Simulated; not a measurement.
Geometry optimisation, DFT PBE, scalar-relativistic, plane waves, PAW.

Input file:

```yaml
accuracy: low
crystal:
  lattice:
    - [5.7968, 0.0, 0.0]
    - [0.0, 5.6576, 0.0]
    - [0.0, 0.0, 17.693568]
  atoms:
    - { symbol: W, position: [0.0, 0.0, 0.0565177] }
    - { symbol: C, position: [0.0, 0.25, 0.151094] }
    - { symbol: W, position: [0.25, 0.0, 0.1983821] }
    - { symbol: C, position: [0.25, 0.25, 0.2929584] }
    - { symbol: W, position: [0.0, 0.0, 0.3402466] }
    - { symbol: C, position: [0.0, 0.25, 0.4348229] }
    - { symbol: W, position: [0.0, 0.5, 0.0565177] }
    - { symbol: C, position: [0.0, 0.75, 0.151094] }
    - { symbol: W, position: [0.25, 0.5, 0.1983821] }
    - { symbol: C, position: [0.25, 0.75, 0.2929584] }
    - { symbol: W, position: [0.0, 0.5, 0.3402466] }
    - { symbol: C, position: [0.0, 0.75, 0.4348229] }
    - { symbol: W, position: [0.5, 0.0, 0.0565177] }
    - { symbol: C, position: [0.5, 0.25, 0.151094] }
    - { symbol: W, position: [0.75, 0.0, 0.1983821] }
    - { symbol: C, position: [0.75, 0.25, 0.2929584] }
    - { symbol: W, position: [0.5, 0.0, 0.3402466] }
    - { symbol: C, position: [0.5, 0.25, 0.4348229] }
    - { symbol: W, position: [0.5, 0.5, 0.0565177] }
    - { symbol: C, position: [0.5, 0.75, 0.151094] }
    - { symbol: W, position: [0.75, 0.5, 0.1983821] }
    - { symbol: C, position: [0.75, 0.75, 0.2929584] }
    - { symbol: W, position: [0.5, 0.5, 0.3402466] }
    - { symbol: C, position: [0.5, 0.75, 0.4348229] }
    - { symbol: Si, position: [0.2463305, 0.749395, 0.5071655] }
    - { symbol: H, position: [0.1383408, 0.5667825, 0.5583706] }
    - { symbol: H, position: [0.3543201, 0.9320074, 0.5583706] }
basis:
  ecutwfc: 420.0
kpoints:
  mp_grid: { grid: [2, 2, 1] }
hamiltonian:
  xc: pbe
  pseudopotentials: { kind: paw, paw: { folder: soft_1 } }
scf:
  occupations: { method: fermi_dirac, width: 0.15 }
  lower_state_search: "off"
relax:
  f_tol: 0.08
  max_steps: 25
  adjacent_minimum: "off"
  constraints: [{ sites: [0, 6, 12, 18] }]
```

Launched with:

```bash
$ dft run input.yaml --threads 2 --pin off --max-ram 5120MiB --backend cpu --events-out ev --progress --plain --runs-dir out
```

Where does it end, and by what steps?

It converged. Limits of this set-up: coarse k mesh, thin slab, slab without dipole correction, no dispersion correction for a molecule that may bind weakly, low accuracy level. After 16 steps the energy has fallen by 7.005 eV; C6 moved furthest, 1.28 Å. Joined: C6–W17 (3.63 → 2.49 Å), C6–C18 (2.90 → 1.33 Å), C6–W23 (3.63 → 2.51 Å), C12–C24 (2.90 → 1.52 Å).

```
step  energy less start (eV)  largest force component (eV/Å)  accepted
   0                  0.0000                           2.512       yes
   1                 -1.5335                           1.589       yes
   2                 -2.0719                           0.909       yes
   3                 -2.2376                           0.290       yes
   4                 -2.3296                           0.409       yes
   5                 -2.7951                           2.097       yes
   6                 -4.1450                           4.766       yes
   7                 -6.1228                           3.927       yes
   8                 -3.9713                          28.657        no
   9                 -6.4944                           2.899       yes
  10                 -6.6735                           1.407       yes
  11                 -6.7608                           0.800       yes
  12                 -6.9153                           0.511       yes
  13                 -6.9674                           0.446       yes
  14                 -6.9940                           0.188       yes
  15                 -7.0033                           0.081       yes
  16                 -7.0050                           0.057       yes
```

```xyz
27
Lattice="5.7968 0.0000 0.0000 0.0000 5.6576 0.0000 0.0000 0.0000 17.6936" Properties=species:S:1:pos:R:3
W 0.000 0.000 1.000
C -0.016 1.414 2.574
W 1.453 -0.003 3.433
C 1.479 1.414 5.037
W 0.055 -0.002 5.993
C 1.212 1.396 7.289
W 0.000 2.829 1.000
C -0.025 4.243 2.582
W 1.453 2.830 3.433
C 1.437 4.242 5.071
W 0.055 2.828 5.991
C 0.584 4.240 7.558
W 2.898 0.000 1.000
C 2.925 1.414 2.577
W 4.345 -0.002 3.511
C 4.376 1.412 5.239
W 2.843 -0.001 6.029
C 2.491 1.416 7.637
W 2.898 2.829 1.000
C 2.911 4.243 2.576
W 4.345 2.829 3.511
C 4.324 4.241 5.221
W 2.843 2.829 6.031
C 2.107 4.240 7.542
Si 1.363 4.252 9.230
H 1.351 3.008 10.043
H 1.357 5.508 10.022
```

Whether the end is a true minimum wasn't checked by a vibrational analysis.

Time of the run: 2.6 min on 2 threads of Arm Neoverse V2, on a shared host, peak memory 1.2 GiB.
